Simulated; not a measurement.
# ZrPbO3: the cost of one run

Method: DFT PBE, scalar-relativistic, plane waves, PAW.

1 further run of the same task is left out (set aside as unsound or not needed).

## 1. The system as given

The structure is cubic, space group Pm-3m (No. 221). The conventional cell has a = 4.187 Å, b = 4.187 Å, c = 4.187 Å, α = 90.00°, β = 90.00°, γ = 90.00°. Zr (site symmetry m-3m) has 6 O at 2.09 Å as nearest neighbours. Pb (site symmetry m-3m) has 12 O at 2.96 Å as nearest neighbours. Around O (site symmetry 4/mmm) lie 2 Zr at 2.09 Å and 4 Pb at 2.96 Å.

Structure file:

```cif
data_structure
_symmetry_space_group_name_H-M 'P 1'
_symmetry_Int_Tables_number 1
_cell_length_a 4.1865
_cell_length_b 4.1865
_cell_length_c 4.1865
_cell_angle_alpha 90.000
_cell_angle_beta 90.000
_cell_angle_gamma 90.000
_cell_volume 73.38
loop_
_atom_site_label
_atom_site_type_symbol
_atom_site_fract_x
_atom_site_fract_y
_atom_site_fract_z
_atom_site_occupancy
Zr1 Zr 0.00000 0.00000 0.00000 1
Pb1 Pb 0.50000 0.50000 0.50000 1
O1 O 0.50000 0.00000 0.00000 1
O2 O 0.00000 0.00000 0.50000 1
O3 O 0.00000 0.50000 0.00000 1
```

It goes back to an entry of the Materials Project, which need not be the stable form.

This cell was relaxed beforehand with the same method: volume 14.68 Å³/atom, gap on the mesh 2.33 eV.

## 2. The scan

The energy is mapped over two homogeneous strains (x along [1 0 0], y along [0 1 0], z along [0 0 1] of the conventional cell).

The axes are (1) engineering shear strain xz: 9 values from −8 to 8 %; (2) normal strain along z: 9 values from −4 to 4 %.

Nothing else is relaxed (symmetry fixes all fractional coordinates). Energies count from the relaxed crystal. Points are written as (first, second).

## 3. The run at (−6 %, −4 %)

File input.yaml:

```yaml
crystal:
  lattice:
    - [4.1865391642, 0.0, -0.1255961749]
    - [0.0, 4.1865391642, 0.0]
    - [-0.1255961749, 0.0, 4.0190775976]
  atoms:
    - { symbol: Zr, position: [0.0, 0.0, 0.0] }
    - { symbol: Pb, position: [0.5, 0.5, 0.5] }
    - { symbol: O, position: [0.5, 0.0, 0.0] }
    - { symbol: O, position: [0.0, 0.0, 0.5] }
    - { symbol: O, position: [0.0, 0.5, 0.0] }
basis:
  ecutwfc: 520.0
kpoints:
  mp_grid: { grid: [8, 8, 8] }
hamiltonian:
  xc: pbe
scf:
  occupations: { method: gaussian, width: 0.05 }
output:
  forces: true
  stress: true
  eigenvalues: true
  write_density: true
  write_potential: true
  elf: true
  volumetric_format: npy
```

The run is started by

```bash
dft run input.yaml --threads 1 --pin off --max-ram 2048MiB --backend cpu --events-out ev --progress --plain --runs-dir out
```

**Question.** How long does this run take on 1 thread of Intel Xeon 6975P-C (Granite Rapids), shared host, and how much memory does it need?

About 13 s, with a peak of 0.61 GiB.
